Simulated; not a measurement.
# IrRu: a two-dimensional strain map, part 2 of 2

The task, for IrRu: strain the cell in the xy plane and along z independently.

DFT PBEsol, scalar-relativistic, plane waves, PAW. The steps go on from the part before.

### Step 8. At p = 0.000, q = -0.030

Input file input.yaml:

```yaml
crystal:
  lattice:
    - [2.724911084, 0.0, 0.0]
    - [-1.362455542, 2.3598422218, 0.0]
    - [0.0, 0.0, 4.2007767153]
  atoms:
    - { symbol: Ru, position: [0.6666666667, 0.3333333333, 0.0] }
    - { symbol: Ir, position: [0.0, 0.0, 0.5] }
basis:
  ecutwfc: 420
kpoints:
  mp_grid: { grid: [21, 21, 12] }
hamiltonian:
  xc: pbesol
scf:
  occupations: { method: gaussian, width: 0.15 }
output:
  forces: true
  stress: true
  eigenvalues: true
```

Started as:

```console
dft run input.yaml --threads 1 --pin off --max-ram 1228MiB --backend cpu --events-out ev --progress --plain --runs-dir out
```

The program printed (excerpt; [...] marks lines left out):

```text
Warning: RAYON_NUM_THREADS=1 ignored (pool sized by the plan → 1); use --threads N
[...]
Pseudopotentials: kind: paw
Pseudopotential: Ru, paw, valence charge 16, recommended cutoff 420 eV (normal), Ru.paw
Pseudopotential: Ir, paw, valence charge 17, recommended cutoff 420 eV (normal), Ir.paw
Functional definition: PBEsol
[...]
Crystal: 2 atoms, lattice volume = 27.013 Å³
Basis set: ecut = 420 eV, 537 PW (Γ), exchange–correlation on 40×40×60 points (8 copies of the dense FFT grid, shifted against one another)
Bands: 21, of which v1, the nominal top of the filled ones, is band 17 counted from 1 (16 counted from 0)
Symmetry: 12 space group operations
Space group: P-6m2 (ITA 187), of the structure as read, at distance tolerance 3.0e-5 Å
k-points: 336 of 5292 (time reversal used)
[...]
SCF iter   1: F=—  HF=-17615.585340 eV  |F-HF|=—  |Δ(HF+E_count)|=         —  Δρ=1.30e-2  dr2=3.69e-2  ethr=1.77e-3  ⟨swp⟩=4.4  Hψ=26761  notcnv=0
[...]
SCF iter   6: F=-17615.580158 eV  HF=-17615.580158 eV  |F-HF|=9.90e-10  |Δ(HF+E_count)|=   1.42e-7  Δρ=8.55e-6  dr2=6.06e-9  ethr=3.03e-10  ⟨swp⟩=5.6  Hψ=28504  notcnv=0
[...]
SCF converged after 6 iterations
Free energy (F): -17615.580158 eV
[...]
E sigma→0 (E₀):  -17615.569525 eV
Entropy (-TS):   -0.021265 eV (-10.633 meV/atom)
Fermi energy:    25.508360 eV
[...]
--- Forces (eV/Å), atoms counted from 1 ---
  atom   1  Ru     0.00000000     0.00000000     0.00000000
  atom   2  Ir    -0.00000000    -0.00000000     0.00000000
[...]
--- Stress (GPa, compression-positive) ---
        0.817101      -0.000000      -0.000000
        0.000000       0.817101       0.000000
       -0.000000       0.000000      16.366126
  P = ⅓ Tr σ = 6.0001 GPa (60.001 kbar)
--- Band table (eV; the first three rows and the last of 336) ---
  k-point 0: bands = ["-67.5535", "-47.7190", "-24.5000", "-24.0995", "-24.0995", "-17.7943", "-17.3163", "-17.3163", "15.1490", "18.1101", "21.7071", "21.7071", "22.5140", "23.0592", "23.0592", "23.0625", "23.0625", "25.9756", "26.1796", "26.1796", "34.9593"]
[...]
```

Run time: 16 s. Hardware: 1 thread of an Arm CPU, shared host; peak memory 0.46 GiB.

### Step 9. At p = 0.000, q = 0.030

input.yaml: that of step 8 with these lines changed.

```diff
@@ -4,3 +4,3 @@
     - [-1.362455542, 2.3598422218, 0.0]
-    - [0.0, 0.0, 4.2007767153]
+    - [0.0, 0.0, 4.4606185739]
   atoms:
```

Started as:

```console
dft run input.yaml --threads 1 --pin off --max-ram 1228MiB --backend cpu --events-out ev --progress --plain --runs-dir out
```

The program printed (excerpt; [...] marks lines left out):

```text
Warning: RAYON_NUM_THREADS=1 ignored (pool sized by the plan → 1); use --threads N
[...]
[... 4 set-up lines as earlier in the session ...]
[...]
Crystal: 2 atoms, lattice volume = 28.683 Å³
Basis set: ecut = 420 eV, 573 PW (Γ), exchange–correlation on 40×40×60 points (8 copies of the dense FFT grid, shifted against one another)
Bands: 21, of which v1, the nominal top of the filled ones, is band 17 counted from 1 (16 counted from 0)
[... 1 set-up line as earlier in the session ...]
Space group: P-6m2 (ITA 187), of the structure as read, at distance tolerance 3.1e-5 Å
k-points: 336 of 5292 (time reversal used)
[...]
SCF iter   1: F=—  HF=-17615.531277 eV  |F-HF|=—  |Δ(HF+E_count)|=         —  Δρ=1.14e-2  dr2=2.30e-2  ethr=1.77e-3  ⟨swp⟩=4.3  Hψ=26367  notcnv=0
[...]
SCF iter   6: F=-17615.527642 eV  HF=-17615.527642 eV  |F-HF|=2.74e-9  |Δ(HF+E_count)|=   2.20e-8  Δρ=5.79e-6  dr2=5.77e-9  ethr=3.03e-10  ⟨swp⟩=5.0  Hψ=27388  notcnv=0
[...]
SCF converged after 6 iterations
Free energy (F): -17615.527642 eV
[...]
E sigma→0 (E₀):  -17615.515693 eV
Entropy (-TS):   -0.023898 eV (-11.949 meV/atom)
Fermi energy:    23.640129 eV
[...]
--- Forces (eV/Å), atoms counted from 1 ---
  atom   1  Ru     0.00000000     0.00000000     0.00000000
  atom   2  Ir    -0.00000000    -0.00000000     0.00000000
[...]
--- Stress (GPa, compression-positive) ---
      -11.356251      -0.000000       0.000000
        0.000000     -11.356251       0.000000
        0.000000       0.000000     -22.849100
  P = ⅓ Tr σ = -15.1872 GPa (-151.872 kbar)
--- Band table (eV; the first three rows and the last of 336) ---
  k-point 0: bands = ["-69.2266", "-49.4612", "-26.0768", "-25.7678", "-25.7678", "-19.4967", "-19.0549", "-19.0549", "13.8000", "16.8140", "20.2028", "20.2028", "20.3891", "21.3905", "21.3905", "21.8906", "21.8906", "23.5154", "24.2974", "24.2974", "31.6457"]
[...]
```

It took 16 s on 1 thread of an Arm CPU, shared host; peak memory 0.47 GiB.

### Step 10. Point p = 0.030, q = -0.030

input.yaml: that of step 9 with these lines changed.

```diff
@@ -2,5 +2,5 @@
   lattice:
-    - [2.724911084, 0.0, 0.0]
-    - [-1.362455542, 2.3598422218, 0.0]
-    - [0.0, 0.0, 4.4606185739]
+    - [2.8066584165, 0.0, 0.0]
+    - [-1.4033292083, 2.4306374885, 0.0]
+    - [0.0, 0.0, 4.2007767153]
   atoms:
```

Started as:

```console
dft run input.yaml --threads 1 --pin off --max-ram 1228MiB --backend cpu --events-out ev --progress --plain --runs-dir out
```

The program printed (excerpt; [...] marks lines left out):

```text
Warning: RAYON_NUM_THREADS=1 ignored (pool sized by the plan → 1); use --threads N
[...]
[... 4 set-up lines as earlier in the session ...]
[...]
Crystal: 2 atoms, lattice volume = 28.658 Å³
Basis set: ecut = 420 eV, 579 PW (Γ), exchange–correlation on 40×40×60 points (8 copies of the dense FFT grid, shifted against one another)
Bands: 21, of which v1, the nominal top of the filled ones, is band 17 counted from 1 (16 counted from 0)
[... 2 set-up lines as earlier in the session ...]
k-points: 336 of 5292 (time reversal used)
[...]
SCF iter   1: F=—  HF=-17615.475749 eV  |F-HF|=—  |Δ(HF+E_count)|=         —  Δρ=1.28e-2  dr2=3.72e-2  ethr=1.77e-3  ⟨swp⟩=4.4  Hψ=26433  notcnv=0
[...]
SCF iter   6: F=-17615.470481 eV  HF=-17615.470481 eV  |F-HF|=1.91e-9  |Δ(HF+E_count)|=   1.25e-7  Δρ=8.53e-6  dr2=8.27e-9  ethr=3.03e-10  ⟨swp⟩=5.2  Hψ=28355  notcnv=0
[...]
SCF converged after 6 iterations
Free energy (F): -17615.470481 eV
[...]
E sigma→0 (E₀):  -17615.459111 eV
Entropy (-TS):   -0.022741 eV (-11.371 meV/atom)
Fermi energy:    23.693180 eV
[...]
--- Forces (eV/Å), atoms counted from 1 ---
  atom   1  Ru    -0.00000000     0.00000000     0.00000000
  atom   2  Ir    -0.00000000     0.00000000     0.00000000
[...]
--- Stress (GPa, compression-positive) ---
      -20.594256      -0.000000       0.000000
       -0.000000     -20.594256       0.000000
        0.000000       0.000000       2.346259
  P = ⅓ Tr σ = -12.9474 GPa (-129.474 kbar)
--- Band table (eV; the first three rows and the last of 336) ---
  k-point 0: bands = ["-69.2045", "-49.4093", "-26.1239", "-25.7988", "-25.7988", "-19.4802", "-19.0882", "-19.0882", "13.8978", "16.8166", "20.2009", "20.2009", "21.2257", "21.2257", "21.2283", "21.4787", "21.4787", "24.3094", "24.3094", "24.5254", "32.9076"]
[...]
```

Wall time 18 s (1 thread of an Arm CPU, shared host); peak memory 0.47 GiB.

### Step 11. At p = 0.030, q = 0.000

input.yaml: that of step 10 with these lines changed.

```diff
@@ -4,3 +4,3 @@
     - [-1.4033292083, 2.4306374885, 0.0]
-    - [0.0, 0.0, 4.2007767153]
+    - [0.0, 0.0, 4.3306976446]
   atoms:
```

Started as:

```console
dft run input.yaml --threads 1 --pin off --max-ram 1228MiB --backend cpu --events-out ev --progress --plain --runs-dir out
```

The program printed (excerpt; [...] marks lines left out):

```text
Warning: RAYON_NUM_THREADS=1 ignored (pool sized by the plan → 1); use --threads N
[...]
[... 4 set-up lines as earlier in the session ...]
[...]
Crystal: 2 atoms, lattice volume = 29.544 Å³
Basis set: ecut = 420 eV, 591 PW (Γ), exchange–correlation on 40×40×60 points (8 copies of the dense FFT grid, shifted against one another)
Bands: 21, of which v1, the nominal top of the filled ones, is band 17 counted from 1 (16 counted from 0)
[... 2 set-up lines as earlier in the session ...]
k-points: 336 of 5292 (time reversal used)
[...]
SCF iter   1: F=—  HF=-17615.434483 eV  |F-HF|=—  |Δ(HF+E_count)|=         —  Δρ=1.19e-2  dr2=3.05e-2  ethr=1.77e-3  ⟨swp⟩=4.3  Hψ=26316  notcnv=0
[...]
SCF iter   6: F=-17615.429841 eV  HF=-17615.429841 eV  |F-HF|=4.47e-9  |Δ(HF+E_count)|=   4.71e-8  Δρ=7.76e-6  dr2=9.79e-9  ethr=3.03e-10  ⟨swp⟩=4.6  Hψ=25283  notcnv=0
[...]
SCF converged after 6 iterations
Free energy (F): -17615.429841 eV
[...]
E sigma→0 (E₀):  -17615.417703 eV
Entropy (-TS):   -0.024276 eV (-12.138 meV/atom)
Fermi energy:    22.790472 eV
[...]
--- Forces (eV/Å), atoms counted from 1 ---
  atom   1  Ru    -0.00000000     0.00000000    -0.00000000
  atom   2  Ir     0.00000000    -0.00000000     0.00000000
[...]
--- Stress (GPa, compression-positive) ---
      -25.683297      -0.000000       0.000000
        0.000000     -25.683297      -0.000000
        0.000000      -0.000000     -16.323887
  P = ⅓ Tr σ = -22.5635 GPa (-225.635 kbar)
--- Band table (eV; the first three rows and the last of 336) ---
  k-point 0: bands = ["-70.0221", "-50.2609", "-26.8995", "-26.6114", "-26.6114", "-20.3137", "-19.9361", "-19.9361", "13.2470", "16.2032", "19.4782", "19.4782", "20.1744", "20.6572", "20.6572", "20.6674", "20.6674", "23.2955", "23.3839", "23.3839", "31.2769"]
[...]
```

It took 17 s on 1 thread of an Arm CPU, shared host; peak memory 0.48 GiB.

### Step 12. Point p = 0.030, q = 0.030

input.yaml: that of step 11 with these lines changed.

```diff
@@ -4,3 +4,3 @@
     - [-1.4033292083, 2.4306374885, 0.0]
-    - [0.0, 0.0, 4.3306976446]
+    - [0.0, 0.0, 4.4606185739]
   atoms:
```

Started as:

```console
dft run input.yaml --threads 1 --pin off --max-ram 1228MiB --backend cpu --events-out ev --progress --plain --runs-dir out
```

The program printed (excerpt; [...] marks lines left out):

```text
[...]
SCF converged after 6 iterations
Free energy (F): -17615.297919 eV
[...]
E sigma→0 (E₀):  -17615.284622 eV
Entropy (-TS):   -0.026594 eV (-13.297 meV/atom)
Fermi energy:    21.937247 eV
[...]
--- Forces (eV/Å), atoms counted from 1 ---
  atom   1  Ru    -0.00000000     0.00000000    -0.00000000
  atom   2  Ir     0.00000000    -0.00000000     0.00000000
[...]
--- Stress (GPa, compression-positive) ---
      -29.440493       0.000000       0.000000
        0.000000     -29.440493      -0.000000
        0.000000      -0.000000     -30.665256
  P = ⅓ Tr σ = -29.8487 GPa (-298.487 kbar)
--- Band table (eV; the first three rows and the last of 336) ---
  k-point 0: bands = ["-70.7884", "-51.0616", "-27.6288", "-27.3762", "-27.3762", "-21.0964", "-20.7353", "-20.7353", "12.6389", "15.6048", "18.7866", "18.7866", "19.1967", "19.8983", "19.8983", "20.1120", "20.1120", "22.1705", "22.5145", "22.5145", "29.7352"]
[...]
```

It took 18 s on 1 thread of an Arm CPU, shared host; peak memory 0.48 GiB.

### Step 13. Results of the scan

Energy above the undisturbed cell in meV/atom; points alike by symmetry are filled in, and a dash was not computed:

| p \ q | -0.030 | -0.015 | 0.000 | 0.015 | 0.030 |
| --- | --- | --- | --- | --- | --- |
| -0.030 | 89.8 | – | 39.1 | – | 45.3 |
| -0.015 | – | – | – | – | – |
| 0.000 | 12.3 | – | 0.0 | – | 38.6 |
| 0.015 | – | – | – | – | – |
| 0.030 | 67.1 | – | 87.5 | – | 153.4 |

Pressure in GPa:

```csv
p \ q,-0.030,-0.015,0.000,0.015,0.030
-0.030,33.0,–,18.1,–,6.4
-0.015,–,–,–,–,–
0.000,6.0,–,-5.9,–,-15.2
0.015,–,–,–,–,–
0.030,-12.9,–,-22.6,–,-29.8
```

### Step 14. What came out

The summary covers parts 1 to 2.

```
                         quantity                                      value
                    highest point  153.4 meV/atom at (p, q) = (0.030, 0.030)
lowest point away from the origin           12.3 meV/atom at (0.000, -0.030)
```

What this shows: The undisturbed cell is the lowest computed point. At |p| = |q| = 0.030, points where p and q have the same sign cost 121.6 meV/atom on average, those of opposite sign 56.2: stretching in the plane is cheaper with a contraction along z. The runs treat Ir without spin-orbit coupling.
